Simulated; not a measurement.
# 108-atom supercell of anatase TiO2

Aim: the perfect cell at several levels of theory (HSE06 and r²SCAN), as the reference that defects and stacks are counted from.

All numbers are computed with an electronic-structure code (PAW, plane waves).

## 1. Starting point

108 atoms (36 Ti, 72 O); a = 11.311 Å, b = 11.311 Å, c = 9.548 Å, α = 90.00°, β = 90.00°, γ = 90.00°.

Plan of the steps: (2) HSE06 single point at the Γ point alone, on 7 threads; (3) r²SCAN single point at the Γ point alone, on 7 threads.

## 2. HSE06 single point

The input, in.yaml:

```yaml
crystal:
  lattice:
    - [11.311282, 0.000005, -0.000027]
    - [0.000005, 11.311282, -0.000027]
    - [-0.000023, -0.000023, 9.548388]
  atoms:
    - { symbol: Ti, position: [0.000000, 0.000000, 0.000000] }
    - { symbol: Ti, position: [0.000000, 0.333333, 0.000000] }
    - { symbol: Ti, position: [0.000000, 0.666667, 0.000000] }
    - { symbol: Ti, position: [0.333333, 0.000000, 0.000000] }
    - { symbol: Ti, position: [0.333333, 0.333333, 0.000000] }
    - { symbol: Ti, position: [0.333333, 0.666667, 0.000000] }
    - { symbol: Ti, position: [0.666667, 0.000000, 0.000000] }
    - { symbol: Ti, position: [0.666667, 0.333333, 0.000000] }
    - { symbol: Ti, position: [0.666667, 0.666667, 0.000000] }
    - { symbol: Ti, position: [0.000000, 0.166667, 0.250000] }
    - { symbol: Ti, position: [0.000000, 0.500000, 0.250000] }
    - { symbol: Ti, position: [0.000000, 0.833334, 0.250000] }
    - { symbol: Ti, position: [0.333333, 0.166667, 0.250000] }
    - { symbol: Ti, position: [0.333333, 0.500000, 0.250000] }
    - { symbol: Ti, position: [0.333333, 0.833334, 0.250000] }
    - { symbol: Ti, position: [0.666667, 0.166667, 0.250000] }
    - { symbol: Ti, position: [0.666667, 0.500000, 0.250000] }
    - { symbol: Ti, position: [0.666667, 0.833334, 0.250000] }
    - { symbol: Ti, position: [0.166666, 0.000000, 0.750000] }
    - { symbol: Ti, position: [0.166666, 0.333333, 0.750000] }
    - { symbol: Ti, position: [0.166666, 0.666667, 0.750000] }
    - { symbol: Ti, position: [0.500000, 0.000000, 0.750000] }
    - { symbol: Ti, position: [0.500000, 0.333333, 0.750000] }
    - { symbol: Ti, position: [0.500000, 0.666667, 0.750000] }
    - { symbol: Ti, position: [0.833333, 0.000000, 0.750000] }
    - { symbol: Ti, position: [0.833333, 0.333333, 0.750000] }
    - { symbol: Ti, position: [0.833333, 0.666667, 0.750000] }
    - { symbol: Ti, position: [0.166667, 0.166666, 0.500000] }
    - { symbol: Ti, position: [0.166667, 0.500000, 0.500000] }
    - { symbol: Ti, position: [0.166667, 0.833333, 0.500000] }
    - { symbol: Ti, position: [0.500000, 0.166666, 0.500000] }
    - { symbol: Ti, position: [0.500000, 0.500000, 0.500000] }
    - { symbol: Ti, position: [0.500000, 0.833333, 0.500000] }
    - { symbol: Ti, position: [0.833334, 0.166666, 0.500000] }
    - { symbol: Ti, position: [0.833334, 0.500000, 0.500000] }
    - { symbol: Ti, position: [0.833334, 0.833333, 0.500000] }
    - { symbol: O, position: [0.000000, 0.000000, 0.207572] }
    - { symbol: O, position: [0.000000, 0.333333, 0.207572] }
    - { symbol: O, position: [0.000000, 0.666667, 0.207572] }
    - { symbol: O, position: [0.333333, 0.000000, 0.207572] }
    - { symbol: O, position: [0.333333, 0.333333, 0.207572] }
    - { symbol: O, position: [0.333333, 0.666667, 0.207572] }
    - { symbol: O, position: [0.666667, 0.000000, 0.207572] }
    - { symbol: O, position: [0.666667, 0.333333, 0.207572] }
    - { symbol: O, position: [0.666667, 0.666667, 0.207572] }
    - { symbol: O, position: [0.000000, 0.166666, 0.457572] }
    - { symbol: O, position: [0.000000, 0.499999, 0.457572] }
    - { symbol: O, position: [0.000000, 0.833333, 0.457572] }
    - { symbol: O, position: [0.333333, 0.166666, 0.457572] }
    - { symbol: O, position: [0.333333, 0.499999, 0.457572] }
    - { symbol: O, position: [0.333333, 0.833333, 0.457572] }
    - { symbol: O, position: [0.666667, 0.166666, 0.457572] }
    - { symbol: O, position: [0.666667, 0.499999, 0.457572] }
    - { symbol: O, position: [0.666667, 0.833333, 0.457572] }
    - { symbol: O, position: [0.000000, 0.166666, 0.042427] }
    - { symbol: O, position: [0.000000, 0.500000, 0.042427] }
    - { symbol: O, position: [0.000000, 0.833333, 0.042427] }
    - { symbol: O, position: [0.333333, 0.166666, 0.042427] }
    - { symbol: O, position: [0.333333, 0.500000, 0.042427] }
    - { symbol: O, position: [0.333333, 0.833333, 0.042427] }
    - { symbol: O, position: [0.666667, 0.166666, 0.042427] }
    - { symbol: O, position: [0.666667, 0.500000, 0.042427] }
    - { symbol: O, position: [0.666667, 0.833333, 0.042427] }
    - { symbol: O, position: [0.000000, 0.000000, 0.792427] }
    - { symbol: O, position: [0.000000, 0.333333, 0.792427] }
    - { symbol: O, position: [0.000000, 0.666667, 0.792427] }
    - { symbol: O, position: [0.333333, 0.000000, 0.792427] }
    - { symbol: O, position: [0.333333, 0.333333, 0.792427] }
    - { symbol: O, position: [0.333333, 0.666667, 0.792427] }
    - { symbol: O, position: [0.666667, 0.000000, 0.792427] }
    - { symbol: O, position: [0.666667, 0.333333, 0.792427] }
    - { symbol: O, position: [0.666667, 0.666667, 0.792427] }
    - { symbol: O, position: [0.166666, 0.166667, 0.292428] }
    - { symbol: O, position: [0.166666, 0.500001, 0.292428] }
    - { symbol: O, position: [0.166666, 0.833334, 0.292428] }
    - { symbol: O, position: [0.500000, 0.166667, 0.292428] }
    - { symbol: O, position: [0.500000, 0.500001, 0.292428] }
    - { symbol: O, position: [0.500000, 0.833334, 0.292428] }
    - { symbol: O, position: [0.833333, 0.166667, 0.292428] }
    - { symbol: O, position: [0.833333, 0.500001, 0.292428] }
    - { symbol: O, position: [0.833333, 0.833334, 0.292428] }
    - { symbol: O, position: [0.166667, 0.000000, 0.957573] }
    - { symbol: O, position: [0.166667, 0.333333, 0.957573] }
    - { symbol: O, position: [0.166667, 0.666667, 0.957573] }
    - { symbol: O, position: [0.500000, 0.000000, 0.957573] }
    - { symbol: O, position: [0.500000, 0.333333, 0.957573] }
    - { symbol: O, position: [0.500000, 0.666667, 0.957573] }
    - { symbol: O, position: [0.833334, 0.000000, 0.957573] }
    - { symbol: O, position: [0.833334, 0.333333, 0.957573] }
    - { symbol: O, position: [0.833334, 0.666667, 0.957573] }
    - { symbol: O, position: [0.166667, 0.000000, 0.542427] }
    - { symbol: O, position: [0.166667, 0.333333, 0.542427] }
    - { symbol: O, position: [0.166667, 0.666667, 0.542427] }
    - { symbol: O, position: [0.500001, 0.000000, 0.542427] }
    - { symbol: O, position: [0.500001, 0.333333, 0.542427] }
    - { symbol: O, position: [0.500001, 0.666667, 0.542427] }
    - { symbol: O, position: [0.833334, 0.000000, 0.542427] }
    - { symbol: O, position: [0.833334, 0.333333, 0.542427] }
    - { symbol: O, position: [0.833334, 0.666667, 0.542427] }
    - { symbol: O, position: [0.166666, 0.166667, 0.707573] }
    - { symbol: O, position: [0.166666, 0.500000, 0.707573] }
    - { symbol: O, position: [0.166666, 0.833334, 0.707573] }
    - { symbol: O, position: [0.499999, 0.166667, 0.707573] }
    - { symbol: O, position: [0.499999, 0.500000, 0.707573] }
    - { symbol: O, position: [0.499999, 0.833334, 0.707573] }
    - { symbol: O, position: [0.833333, 0.166667, 0.707573] }
    - { symbol: O, position: [0.833333, 0.500000, 0.707573] }
    - { symbol: O, position: [0.833333, 0.833334, 0.707573] }
kpoints:
  mp_grid: { grid: [1, 1, 1] }
hamiltonian:
  xc: hse06
scf:
  occupations: { method: fermi_dirac, width: 0.01 }
output:
  forces: true
  eigenvalues: true
  populations: true
  eigenstates: { kpoints: [[0, 0, 0]], e_range: [-6.0, 6.0], localisation: true }
```

## 3. r²SCAN on the same atoms

Changes to in.yaml since step 2:

```diff
@@ -117,3 +117,3 @@
 hamiltonian:
-  xc: hse06
+  xc: r2scan
 scf:
```

What does the calculation give? Wanted: for each run, top filled to lowest empty; energy.

**Answer**, as computed:

```
 level                    time  top filled to lowest empty (eV)  energy (eV/atom)
 HSE06  24 min (7 CPU threads)                             3.78        -1212.6712
r²SCAN    39 s (7 CPU threads)                             2.65        -1215.4464
```

At the same k points, r²SCAN gives a spacing 1.13 eV smaller than the 3.78 eV of HSE06. Against the measured gap of Ti36O72, 3.79 eV (an exciton energy, a little under the gap; 20 K; “Strongly bound excitons in anatase TiO2 single crystals and nanoparticles”, 2016, arxiv:1601.01244), the HSE06 3.78 eV is off by -0.3 %. 2 values of this kind are on record (3.17 to 3.79 eV); this one was drawn at random. Other levels miss it by -30 % (r²SCAN). The calculated gaps hold no lattice vibrations or excitons. The price of HSE06 is about 37 times the time of r²SCAN here. With one k point the spacing samples only the states that fold onto it, so it can exceed the gap over the zone.

**Sources of the measured values.**

“Strongly bound excitons in anatase TiO2 single crystals and nanoparticles”, 2016, arxiv:1601.01244 reports, for a bulk crystal of Ti36O72 at 20 K: band gap 3.79 eV (an exciton energy, a little under the gap).

Wall time of the runs with 108 atoms in the input: r2SCAN single point, 39 s; HSE06 single point, 24 min. They ran on 7 threads (processor not recorded). This isn't a like-for-like benchmark. The program was a development build.
